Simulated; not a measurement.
# CaZn2P2: relaxation and properties, part 2 of 4

This session takes CaZn2P2 and sets out to find the equilibrium cell, compute bands, density of states and charges and locate the band edges and the effective masses.

DFT r2SCAN, scalar-relativistic, plane waves, PAW. The steps go on from the part before.

### 3 The relaxation

The input, input.yaml:

```yaml
crystal:
  lattice:
    - [4.0379997486, 0.0, 0.0]
    - [-2.0189998743, 3.4970103628, 0.0]
    - [0.0, 0.0, 6.836]
  atoms:
    - { symbol: Ca, position: [0.0, 0.0, 0.0] }
    - { symbol: Zn, position: [0.3333333333, 0.6666666667, 0.6318] }
    - { symbol: Zn, position: [0.6666666667, 0.3333333333, 0.3682] }
    - { symbol: P, position: [0.3333333333, 0.6666666667, 0.2606] }
    - { symbol: P, position: [0.6666666667, 0.3333333333, 0.7394] }
basis:
  ecutwfc: 500
kpoints:
  mp_grid: { grid: [12, 12, 4] }
hamiltonian:
  xc: r2scan
scf:
  occupations: { method: gaussian, width: 0.02 }
output:
  forces: true
  stress: true
  eigenvalues: true
relax:
  adjacent_minimum: "off"
  f_tol: 0.005
  max_steps: 80
  cell: { stress_tol: 0.05 }
```

The run is started by

```sh
$ dft run input.yaml --threads 1 --pin off --max-ram 2560MiB --backend cpu --events-out ev --progress --plain --runs-dir out
```

Standard output:

```text
Warning: RAYON_NUM_THREADS=1 ignored (pool sized by the plan → 1); use --threads N
Engine: dft, aarch64-unknown-linux-gnu
Pseudopotentials: kind: paw
Pseudopotential: Ca, paw, valence charge 10, recommended cutoff 500 eV (meta_gga), Ca.paw
Pseudopotential: Zn, paw, valence charge 12, recommended cutoff 500 eV (meta_gga), Zn.paw
Pseudopotential: P, paw, valence charge 5, recommended cutoff 500 eV (meta_gga), P.paw
Functional definition: r2SCAN
  parameter k0 = 0.174
  parameter k1 = 0.065
  parameter a1 = 4.9479
  exchange = r2scan_x(k0 = k0, k1 = k1, a1 = a1)
  correlation = r2scan_c
Crystal: 5 atoms, lattice volume = 96.531 Å³
Basis set: ecut = 500 eV, 2467 PW (Γ), exchange–correlation on 120×120×200 points (64 copies of the dense FFT grid, shifted against one another)
Bands: 27, of which v1, the nominal top of the filled ones, is band 22 counted from 1 (21 counted from 0)
Symmetry: 12 space group operations
Space group: P-3m1 (ITA 164), of the structure as read, at distance tolerance 4.6e-5 Å
k-points: 69 of 576
Non-local potential: Ca, projectors of the file, l = 0: 3, l = 1: 2, l = 2: 2
Non-local potential: Zn, projectors of the file, l = 0: 2, l = 1: 2, l = 2: 3, l = 3: 1
Non-local potential: P, projectors of the file, l = 0: 2, l = 1: 2, l = 2: 2
PAW form: soft (Blöchl's): semilocal exchange-correlation on the pseudo side does not see the compensation charge
PAW frozen core: Ca, regenerated for the run's functional (the file was generated under x = pbe(κ = 0.804, μ = 0.2195149727645171), c = pbe(β = 0.06672455060314922))
PAW frozen core: Zn, regenerated for the run's functional (the file was generated under x = pbe(κ = 0.804, μ = 0.2195149727645171), c = pbe(β = 0.06672455060314922))
PAW frozen core: P, regenerated for the run's functional (the file was generated under x = pbe(κ = 0.804, μ = 0.2195149727645171), c = pbe(β = 0.06672455060314922))
PAW one-centre angular grid: Ca, 302 points (default); XC on 160 Gauss nodes
PAW one-centre angular grid: Zn, 590 points (default); XC on 261 of its mesh's 2673 points in the sphere
PAW one-centre angular grid: P, 302 points (default); XC on 160 Gauss nodes
Initial density: superposition of atomic densities (neutral atoms: chi_scale 0, normalization atom), corrected by the library's trained network
Initial wavefunctions: pseudopotential atomic-orbital guess
Functional: x = r2scan, c = r2scan; τ floored in thin density (d = 2e-4 eV/Å³)
SCF iter   1: F=—  HF=-9995.531412 eV  |F-HF|=—  |Δ(HF+E_count)|=         —  Δρ=1.43e-2  dr2=1.24e-1  dr2_τ=1.54e-2  ethr=1.77e-3  ⟨swp⟩=10.2  Hψ=11321  notcnv=0
preconditioner: auto → Resta (q_TF=auto, 2.393 Å⁻¹)  ε∞=5.1  [insulator: Δε(μ)=1.141 eV  Ē_g=12.157 eV  σ=0.020 eV  W_gap=1.00  n_scr=22 (ndim 8)  ℏωp=24.5 eV  f_vac=0.007  D(μ)=0.00/eV (n_scr^D=0)  ε∞_Penn≈5.1]
SCF iter   2: F=—  HF=-9995.573800 eV  |F-HF|=—  |Δ(HF+E_count)|=   4.24e-2  Δρ=2.50e-3  dr2=5.70e-3  dr2_τ=5.12e-4  ethr=2.81e-4  ⟨swp⟩=3.0  Hψ=4015  notcnv=0  defer=69
SCF iter   3: F=—  HF=-9995.568393 eV  |F-HF|=—  |Δ(HF+E_count)|=   5.41e-3  Δρ=2.87e-3  dr2=5.74e-3  dr2_τ=4.62e-5  ethr=1.30e-5  ⟨swp⟩=2.3  Hψ=3271  notcnv=0  defer=69
SCF iter   4: F=—  HF=-9995.567547 eV  |F-HF|=—  |Δ(HF+E_count)|=   8.46e-4  Δρ=6.32e-4  dr2=3.35e-4  dr2_τ=1.17e-5  ethr=1.30e-5  ⟨swp⟩=3.3  Hψ=3548  notcnv=0  defer=69
SCF iter   5: F=—  HF=-9995.567597 eV  |F-HF|=—  |Δ(HF+E_count)|=   4.99e-5  Δρ=1.85e-4  dr2=3.71e-5  dr2_τ=1.17e-6  ethr=7.61e-7  ⟨swp⟩=2.0  Hψ=3155  notcnv=0  defer=69
SCF iter   6: F=—  HF=-9995.567606 eV  |F-HF|=—  |Δ(HF+E_count)|=   8.91e-6  Δρ=4.33e-5  dr2=1.67e-6  dr2_τ=7.20e-8  ethr=8.44e-8  ⟨swp⟩=2.0  Hψ=3281  notcnv=0  defer=68
SCF iter   7: F=—  HF=-9995.567607 eV  |F-HF|=—  |Δ(HF+E_count)|=   6.72e-7  Δρ=1.28e-5  dr2=1.31e-7  dr2_τ=3.50e-9  ethr=3.79e-9  ⟨swp⟩=3.0  Hψ=3321  notcnv=0  defer=68
SCF iter   8: F=-9995.567607 eV  HF=-9995.567607 eV  |F-HF|=2.30e-9  |Δ(HF+E_count)|=   6.58e-8  Δρ=3.14e-6  dr2=1.43e-8  dr2_τ=1.35e-10  ethr=2.27e-10  ⟨swp⟩=11.1  Hψ=9109  notcnv=0
SCF 1 converged in 8 iterations: F = -9995.567607 eV  dr2 = 1.43e-8
relax step   1: F+E_penalty+E_count = -9995.56760689 eV  Δ(F+E_penalty+E_count) = +0.000e0 eV  max|allowed force component| = 2.307e-1 eV/Å  Δτ_max = 0.0000 Å  P = -1.379 GPa  Ω = 96.531 Å³  (8 SCF iters, dr2 threshold 1.00e-7 eV, accepted)
Crystal: 5 atoms, lattice volume = 95.485 Å³
Basis set: ecut = 500 eV, 2443 PW (Γ), exchange–correlation on 120×120×200 points (64 copies of the dense FFT grid, shifted against one another)
Initial density: handed on by an earlier stage of this run
Initial wavefunctions: those handed on with the density
iter 1 solved again at ethr=2.26e-6 eV; its pass at ethr=3.10e-3 eV (dr2=9.95e-4 eV) is discarded
SCF iter   1: F=—  HF=-9995.574779 eV  |F-HF|=—  |Δ(HF+E_count)|=         —  Δρ=1.25e-3  dr2=1.02e-3  dr2_τ=1.85e-3  ethr=2.26e-6  ⟨swp⟩=3.0  Hψ=11149  notcnv=0
preconditioner: auto → Resta (q_TF=auto, 2.398 Å⁻¹)  ε∞=5.2  [insulator: Δε(μ)=1.125 eV  Ē_g=11.991 eV  σ=0.020 eV  W_gap=1.00  n_scr=22 (ndim 8)  ℏωp=24.6 eV  f_vac=0.005  D(μ)=0.00/eV (n_scr^D=0)  ε∞_Penn≈5.2]
SCF iter   2: F=—  HF=-9995.578275 eV  |F-HF|=—  |Δ(HF+E_count)|=   3.50e-3  Δρ=3.78e-4  dr2=2.67e-4  dr2_τ=3.95e-6  ethr=2.26e-6  ⟨swp⟩=2.0  Hψ=3729  notcnv=0
SCF iter   3: F=—  HF=-9995.578197 eV  |F-HF|=—  |Δ(HF+E_count)|=   7.89e-5  Δρ=2.92e-4  dr2=1.11e-4  dr2_τ=1.01e-6  ethr=6.08e-7  ⟨swp⟩=2.0  Hψ=2936  notcnv=0
SCF iter   4: F=—  HF=-9995.578189 eV  |F-HF|=—  |Δ(HF+E_count)|=   7.27e-6  Δρ=1.06e-4  dr2=1.55e-5  dr2_τ=5.88e-7  ethr=2.52e-7  ⟨swp⟩=2.0  Hψ=3084  notcnv=0
SCF iter   5: F=—  HF=-9995.578189 eV  |F-HF|=—  |Δ(HF+E_count)|=   1.07e-7  Δρ=4.03e-5  dr2=2.94e-6  dr2_τ=4.04e-8  ethr=3.52e-8  ⟨swp⟩=2.9  Hψ=3166  notcnv=0
SCF iter   6: F=-9995.578189 eV  HF=-9995.578189 eV  |F-HF|=4.72e-9  |Δ(HF+E_count)|=   2.27e-7  Δρ=1.00e-5  dr2=2.11e-7  dr2_τ=2.29e-9  ethr=1.14e-9  ⟨swp⟩=4.5  Hψ=9103  notcnv=0
SCF 2 converged in 6 iterations: F = -9995.578189 eV  dr2 = 2.11e-7
relax step   2: F+E_penalty+E_count = -9995.57818937 eV  Δ(F+E_penalty+E_count) = -1.058e-2 eV  max|allowed force component| = 5.394e-2 eV/Å  Δτ_max = 0.0151 Å  P = -0.420 GPa  Ω = 95.485 Å³  energy of the carried Pulay correction = +1.992e-4 eV  (6 SCF iters, dr2 threshold 5.00e-7 eV, accepted)
Crystal: 5 atoms, lattice volume = 94.912 Å³
Basis set: ecut = 500 eV, 2431 PW (Γ), exchange–correlation on 120×120×200 points (64 copies of the dense FFT grid, shifted against one another)
iter 1 solved again at ethr=1.88e-6 eV; its pass at ethr=3.10e-3 eV (dr2=8.29e-4 eV) is discarded
SCF iter   1: F=—  HF=-9995.577791 eV  |F-HF|=—  |Δ(HF+E_count)|=         —  Δρ=6.78e-4  dr2=8.19e-4  dr2_τ=9.52e-4  ethr=1.88e-6  ⟨swp⟩=2.0  Hψ=10879  notcnv=0
preconditioner: auto → Resta (q_TF=auto, 2.400 Å⁻¹)  ε∞=5.2  [insulator: Δε(μ)=1.108 eV  Ē_g=12.018 eV  σ=0.020 eV  W_gap=1.00  n_scr=22 (ndim 8)  ℏωp=24.7 eV  f_vac=0.005  D(μ)=0.00/eV (n_scr^D=0)  ε∞_Penn≈5.2]
SCF iter   2: F=—  HF=-9995.579412 eV  |F-HF|=—  |Δ(HF+E_count)|=   1.62e-3  Δρ=2.46e-4  dr2=1.10e-4  dr2_τ=2.17e-6  ethr=1.86e-6  ⟨swp⟩=2.0  Hψ=3447  notcnv=0
SCF iter   3: F=—  HF=-9995.579388 eV  |F-HF|=—  |Δ(HF+E_count)|=   2.46e-5  Δρ=1.69e-4  dr2=4.02e-5  dr2_τ=4.16e-7  ethr=2.49e-7  ⟨swp⟩=2.0  Hψ=2962  notcnv=0
SCF iter   4: F=—  HF=-9995.579383 eV  |F-HF|=—  |Δ(HF+E_count)|=   4.36e-6  Δρ=7.14e-5  dr2=5.31e-6  dr2_τ=1.65e-7  ethr=9.14e-8  ⟨swp⟩=2.0  Hψ=2963  notcnv=0
SCF iter   5: F=—  HF=-9995.579384 eV  |F-HF|=—  |Δ(HF+E_count)|=   3.72e-7  Δρ=2.83e-5  dr2=1.17e-6  dr2_τ=1.75e-8  ethr=1.21e-8  ⟨swp⟩=2.0  Hψ=2797  notcnv=0
SCF iter   6: F=-9995.579384 eV  HF=-9995.579384 eV  |F-HF|=2.39e-9  |Δ(HF+E_count)|=   1.75e-7  Δρ=5.72e-6  dr2=4.39e-8  dr2_τ=5.10e-10  ethr=1.14e-9  ⟨swp⟩=7.0  Hψ=8321  notcnv=0
SCF 3 converged in 6 iterations: F = -9995.579384 eV  dr2 = 4.39e-8
relax step   3: F+E_penalty+E_count = -9995.57938384 eV  Δ(F+E_penalty+E_count) = -1.194e-3 eV  max|allowed force component| = 1.496e-2 eV/Å  Δτ_max = 0.0058 Å  P = +0.071 GPa  Ω = 94.912 Å³  energy of the carried Pulay correction = +3.093e-4 eV  (6 SCF iters, dr2 threshold 5.00e-7 eV, accepted)
Crystal: 5 atoms, lattice volume = 95.058 Å³
iter 1 solved again at ethr=3.28e-7 eV; its pass at ethr=3.10e-3 eV (dr2=1.44e-4 eV) is discarded
SCF iter   1: F=—  HF=-9995.579356 eV  |F-HF|=—  |Δ(HF+E_count)|=         —  Δρ=1.72e-4  dr2=1.48e-4  dr2_τ=8.83e-5  ethr=3.28e-7  ⟨swp⟩=2.9  Hψ=10920  notcnv=0
preconditioner: auto → Resta (q_TF=auto, 2.400 Å⁻¹)  ε∞=5.2  [insulator: Δε(μ)=1.116 eV  Ē_g=12.029 eV  σ=0.020 eV  W_gap=1.00  n_scr=22 (ndim 8)  ℏωp=24.7 eV  f_vac=0.006  D(μ)=0.00/eV (n_scr^D=0)  ε∞_Penn≈5.2]
SCF iter   2: F=—  HF=-9995.579450 eV  |F-HF|=—  |Δ(HF+E_count)|=   9.36e-5  Δρ=9.69e-5  dr2=3.22e-5  dr2_τ=4.11e-7  ethr=3.28e-7  ⟨swp⟩=2.0  Hψ=3113  notcnv=0
SCF iter   3: F=—  HF=-9995.579444 eV  |F-HF|=—  |Δ(HF+E_count)|=   5.35e-6  Δρ=6.79e-5  dr2=3.46e-6  dr2_τ=8.94e-8  ethr=7.32e-8  ⟨swp⟩=2.0  Hψ=2967  notcnv=0
SCF iter   4: F=—  HF=-9995.579443 eV  |F-HF|=—  |Δ(HF+E_count)|=   1.64e-6  Δρ=2.44e-5  dr2=5.37e-7  dr2_τ=1.22e-8  ethr=7.86e-9  ⟨swp⟩=2.0  Hψ=2972  notcnv=0
SCF iter   5: F=—  HF=-9995.579443 eV  |F-HF|=—  |Δ(HF+E_count)|=   2.57e-8  Δρ=7.15e-6  dr2=1.08e-7  dr2_τ=3.85e-9  ethr=1.22e-9  ⟨swp⟩=2.1  Hψ=2939  notcnv=0
SCF iter   6: F=-9995.579443 eV  HF=-9995.579443 eV  |F-HF|=1.14e-9  |Δ(HF+E_count)|=   5.70e-9  Δρ=2.14e-6  dr2=5.66e-9  dr2_τ=7.38e-11  ethr=1.76e-10  ⟨swp⟩=6.1  Hψ=7956  notcnv=0
SCF 4 converged in 6 iterations: F = -9995.579443 eV  dr2 = 5.66e-9
relax step   4: F+E_penalty+E_count = -9995.57944272 eV  Δ(F+E_penalty+E_count) = -5.887e-5 eV  max|allowed force component| = 1.358e-2 eV/Å  Δτ_max = 0.0030 Å  P = -0.013 GPa  Ω = 95.058 Å³  energy of the carried Pulay correction = +2.812e-4 eV  (6 SCF iters, dr2 threshold 7.73e-8 eV, accepted)
Crystal: 5 atoms, lattice volume = 95.024 Å³
iter 1 solved again at ethr=9.59e-8 eV; its pass at ethr=3.10e-3 eV (dr2=4.22e-5 eV) is discarded
SCF iter   1: F=—  HF=-9995.579398 eV  |F-HF|=—  |Δ(HF+E_count)|=         —  Δρ=1.07e-4  dr2=4.33e-5  dr2_τ=6.29e-5  ethr=9.59e-8  ⟨swp⟩=2.9  Hψ=10420  notcnv=0
preconditioner: auto → Resta (q_TF=auto, 2.400 Å⁻¹)  ε∞=5.2  [insulator: Δε(μ)=1.114 eV  Ē_g=12.024 eV  σ=0.020 eV  W_gap=1.00  n_scr=22 (ndim 8)  ℏωp=24.7 eV  f_vac=0.006  D(μ)=0.00/eV (n_scr^D=0)  ε∞_Penn≈5.2]
SCF iter   2: F=—  HF=-9995.579486 eV  |F-HF|=—  |Δ(HF+E_count)|=   8.81e-5  Δρ=5.60e-5  dr2=2.77e-6  dr2_τ=1.56e-7  ethr=9.59e-8  ⟨swp⟩=2.0  Hψ=3105  notcnv=0
SCF iter   3: F=—  HF=-9995.579485 eV  |F-HF|=—  |Δ(HF+E_count)|=   4.69e-7  Δρ=2.78e-5  dr2=8.64e-7  dr2_τ=1.31e-8  ethr=6.29e-9  ⟨swp⟩=2.0  Hψ=2806  notcnv=0
SCF iter   4: F=—  HF=-9995.579485 eV  |F-HF|=—  |Δ(HF+E_count)|=   2.23e-7  Δρ=2.07e-5  dr2=2.45e-7  dr2_τ=3.26e-9  ethr=1.96e-9  ⟨swp⟩=2.0  Hψ=2967  notcnv=0
SCF iter   5: F=—  HF=-9995.579485 eV  |F-HF|=—  |Δ(HF+E_count)|=   7.86e-8  Δρ=3.46e-6  dr2=1.79e-8  dr2_τ=2.29e-10  ethr=5.58e-10  ⟨swp⟩=2.0  Hψ=2871  notcnv=0
SCF iter   6: F=-9995.579485 eV  HF=-9995.579485 eV  |F-HF|=7.24e-10  |Δ(HF+E_count)|=   7.06e-9  Δρ=1.04e-6  dr2=8.54e-10  dr2_τ=2.93e-11  ethr=2.62e-11  ⟨swp⟩=6.0  Hψ=8079  notcnv=0
SCF 5 converged in 6 iterations: F = -9995.579485 eV  dr2 = 8.54e-10
relax step   5: F+E_penalty+E_count = -9995.57948531 eV  Δ(F+E_penalty+E_count) = -4.259e-5 eV  max|allowed force component| = 5.704e-4 eV/Å  Δτ_max = 0.0019 Å  P = -0.001 GPa  Ω = 95.024 Å³  energy of the carried Pulay correction = +2.876e-4 eV  (6 SCF iters, dr2 threshold 1.15e-8 eV, accepted)
Initial wavefunctions: pseudopotential atomic-orbital guess (no wavefunctions were taken with the density)
iter 1 solved again at ethr=3.87e-7 eV; its pass at ethr=3.10e-3 eV (dr2=1.70e-4 eV) is discarded
SCF iter   1: F=—  HF=-9995.579202 eV  |F-HF|=—  |Δ(HF+E_count)|=         —  Δρ=1.98e-5  dr2=7.42e-8  dr2_τ=9.95e-8  ethr=3.87e-7  ⟨swp⟩=3.6  Hψ=16342  notcnv=0
eigensolver tolerance schedule: the retry pair's looser diagonalisation over-reported the residual by 2291.00 of it (diagonalisation noise at 0.40 of the residual, at the tolerance the schedule requests for it); recorded, not acted on — ethr = c·dr2/N_el stays at c = 1.0e-1
preconditioner: auto → Resta (q_TF=auto, 2.400 Å⁻¹)  ε∞=5.2  [insulator: Δε(μ)=1.116 eV  Ē_g=12.025 eV  σ=0.020 eV  W_gap=1.00  n_scr=22 (ndim 8)  ℏωp=24.7 eV  f_vac=0.005  D(μ)=0.00/eV (n_scr^D=0)  ε∞_Penn≈5.2]
SCF iter   2: F=—  HF=-9995.579203 eV  |F-HF|=—  |Δ(HF+E_count)|=   1.16e-6  Δρ=1.74e-5  dr2=1.16e-7  dr2_τ=8.45e-9  ethr=1.69e-10  ⟨swp⟩=3.0  Hψ=3744  notcnv=0
SCF iter   3: F=—  HF=-9995.579203 eV  |F-HF|=—  |Δ(HF+E_count)|=   2.93e-8  Δρ=3.34e-6  dr2=2.22e-9  dr2_τ=1.17e-9  ethr=1.69e-10  ⟨swp⟩=2.0  Hψ=2961  notcnv=0
SCF iter   4: F=—  HF=-9995.579203 eV  |F-HF|=—  |Δ(HF+E_count)|=   5.71e-9  Δρ=4.69e-7  dr2=1.19e-10  dr2_τ=2.44e-11  ethr=5.03e-12  ⟨swp⟩=2.3  Hψ=3471  notcnv=0
SCF iter   5: F=—  HF=-9995.579203 eV  |F-HF|=—  |Δ(HF+E_count)|=  6.58e-10  Δρ=2.97e-7  dr2=5.40e-11  dr2_τ=4.02e-12  ethr=1.00e-12  ⟨swp⟩=6.0  Hψ=8983  notcnv=0
SCF iter   6: F=-9995.579203 eV  HF=-9995.579203 eV  |F-HF|=5.46e-12  |Δ(HF+E_count)|=  5.46e-11  Δρ=7.43e-8  dr2=3.19e-12  dr2_τ=3.69e-13  ethr=1.00e-12  ⟨swp⟩=5.0  Hψ=6686  notcnv=0
SCF 6 converged in 6 iterations: F = -9995.579203 eV  dr2 = 3.19e-12
relax step   6: F+E_penalty+E_count = -9995.57920349 eV  Δ(F+E_penalty+E_count) = +2.818e-4 eV  max|allowed force component| = 5.985e-4 eV/Å  Δτ_max = 0.0000 Å  P = -0.004 GPa  Ω = 95.024 Å³  stress off target by 6.08e-3 GPa  SCF on the basis re-selected at this cell (its energy is not comparable with the rows above)  (6 SCF iters)
basis re-selected at this cell: Δ(F+E_penalty+E_count) = +2.818e-4 eV, ΔP = -0.002 GPa vs the last step (what re-selecting the basis moved, of the pressure what is left beyond the Pulay correction that the steps carried, after the strain that the cell walked since its last selection, with what the two solves' SCF thresholds leave and, on support functions, any second-order correction that the steps lacked; it is no measure of the basis error at this ecutwfc). This SCF's stress stands 6.08e-3 GPa from its target on what of the cell is left free (relax.cell.stress_tol is 5.00e-2 GPa) and its largest allowed force component is 5.98e-4 eV/Å (relax.f_tol is 5.00e-3 eV/Å): within both
SCF converged after 6 iterations
Free energy (F): -9995.579203 eV
Harris-Foulkes:  -9995.579203 eV  (|F-HF|=5.46e-12)
Internal energy: -9995.579203 eV  (E = F + TS)
E sigma→0 (E₀):  -9995.579203 eV
Fermi energy:    8.973059 eV
--- Per-component energies (eV) ---
  E_band       = -78.556420
  E_kinetic    = 681.207542
  E_local      = -4618.990315  (includes V_loc(G=0)·N_el)
  E_nonlocal   = 1362.027529
  E_hartree    = 1900.061529
  E_xc         = -504.078350
  E_vxc        = -434.682393  (∫ρ·V_xc dr)
  E_paw        = -5711.941289  (= ΣΔE_a)
  E_vpaw       = -891.598785  (= ΣTr[D̂ρ^β])
  E_aug_tail   = -0.000087  (compensation charges beyond the density's cutoff)
  E_vtau       = 23.357083  (kinetic-family band-sum trace: ∫τ·v_τ [+ j·A + Jᵃ·Aᵃ] dr)
  E_ewald      = -3103.098174
  E_core_change = -0.767587  (= ΣΔE_core)
  E_smearing   = -0.000000  (= −TS)
  E_closure    = -0.000000  (closes the sum)
  Σ components = -9995.579203   (vs F -9995.579203, Δ=0.00e0)
--- Forces (eV/Å), atoms counted from 1 ---
  atom   1  Ca     0.00000000    -0.00000000     0.00000000
  atom   2  Zn     0.00000000    -0.00000000     0.00015937
  atom   3  Zn     0.00000000     0.00000000    -0.00015937
  atom   4  P     -0.00000000    -0.00000000    -0.00059847
  atom   5  P     -0.00000000     0.00000000     0.00059847
  max |Σ_I F_I| component: 3.70e-17 eV/Å
--- Stress (GPa, compression-positive) ---
       -0.006079      -0.000000       0.000000
       -0.000000      -0.006079      -0.000000
        0.000000      -0.000000       0.000670
  P = ⅓ Tr σ = -0.0038 GPa (-0.038 kbar)
--- Band table (eV; the first three rows and the last of 69) ---
  k-point 0: bands = ["-34.0354", "-14.2381", "-14.1491", "-14.1491", "-3.9844", "-2.6271", "0.6851", "0.6851", "0.7661", "0.7661", "1.0212", "1.0212", "1.0617", "1.1490", "1.2857", "1.2857", "2.8524", "7.0504", "7.0504", "8.3119", "8.4152", "8.4152", "9.8463", "10.6522", "11.1001", "11.4634", "11.4634"]
  k-point 1: bands = ["-34.0354", "-14.2384", "-14.1491", "-14.1491", "-3.8690", "-2.8057", "0.6806", "0.6806", "0.7688", "0.7688", "0.8978", "1.0251", "1.0251", "1.1689", "1.2831", "1.2831", "3.4299", "7.1954", "7.1954", "7.2579", "8.1322", "8.1322", "9.8492", "11.0852", "11.5625", "11.5625", "11.8216"]
  k-point 2: bands = ["-34.0354", "-14.2387", "-14.1491", "-14.1491", "-3.7011", "-3.0349", "0.6763", "0.6763", "0.7713", "0.7713", "0.7946", "1.0289", "1.0289", "1.1719", "1.2805", "1.2805", "4.1785", "6.2496", "7.5346", "7.5346", "7.6746", "7.6746", "9.8758", "11.0764", "11.5090", "11.5090", "12.9412"]
  k-point 68: bands = ["-34.0271", "-14.2249", "-14.2249", "-14.2058", "-2.3321", "-2.3321", "0.8601", "0.8601", "0.8700", "0.9350", "0.9398", "1.0441", "1.0441", "1.1838", "1.4787", "1.4787", "3.0512", "3.0512", "4.1530", "5.3506", "6.4339", "6.4339", "10.8711", "10.8711", "12.8686", "13.2870", "13.4229"]
--- Relaxed structure (5 steps of the walk, 5 accepted, 1 SCFs on fresh bases) ---
  F+E_penalty+E_count = -9995.57920349 eV   max|allowed force component| = 5.985e-4 eV/Å   (the final SCF, on the basis selected at the relaxed cell)
  cell:  # Å, volume = 95.0244 Å³
    - [4.0130058811058715, 0.0, 0.0]
    - [-2.0065029405529358, 3.475365038574039, -4.698208608187414e-33]
    - [0.0, -9.184117492870271e-33, 6.8134184467002035]
  atoms:
    - { symbol: Ca, position: [-1.9939608688024298e-35, 3.683047851435492e-35, -4.118046071574423e-84] }
    - { symbol: Zn, position: [0.3333333333333333, 0.6666666666666666, 0.6332289872992198] }
    - { symbol: Zn, position: [0.6666666666666666, 0.3333333333333333, 0.3667710127007801] }
    - { symbol: P, position: [0.3333333333333333, 0.6666666666666666, 0.2635233759882847] }
    - { symbol: P, position: [0.6666666666666666, 0.3333333333333333, 0.7364766240117151] }
```

Run time: 2.9 min. Hardware: 1 thread of Arm Neoverse V1, shared host; peak memory 0.68 GiB.

Step by step:

| step | E - E(step 1) (eV/cell) | largest force component (eV/Å) | pressure (GPa) | volume (Å³) |
| --- | --- | --- | --- | --- |
| 1 | 0.0000 | 0.2307 | -1.38 | 96.53 |
| 2 | -0.0106 | 0.0539 | -0.42 | 95.48 |
| 3 | -0.0118 | 0.0150 | 0.07 | 94.91 |
| 4 | -0.0118 | 0.0136 | -0.01 | 95.06 |
| 5 | -0.0119 | 0.0006 | 0.00 | 95.02 |
| 6 | -0.0116 | 0.0006 | 0.00 | 95.02 |

Step 1 is the start. Step 6 repeats the geometry before it on a plane-wave basis chosen anew for that cell, so its energy need not be comparable with the rows above.

|  | before | after | change |
| --- | --- | --- | --- |
| a (Å) | 4.038 | 4.013 | -0.6 % |
| b (Å) | 4.038 | 4.013 | -0.6 % |
| c (Å) | 6.836 | 6.813 | -0.3 % |
| volume (Å³/atom) | 19.31 | 19.00 | -1.6 % |
| shortest distance (Å) | 2.445 | 2.421 | -1.0 % |
| space group (0.01 Å) | P-3m1 | P-3m1 | same |

The run keeps the 12 symmetry operations of the start, so it could not have lowered the symmetry.

(Continued in part 3 of 4.)
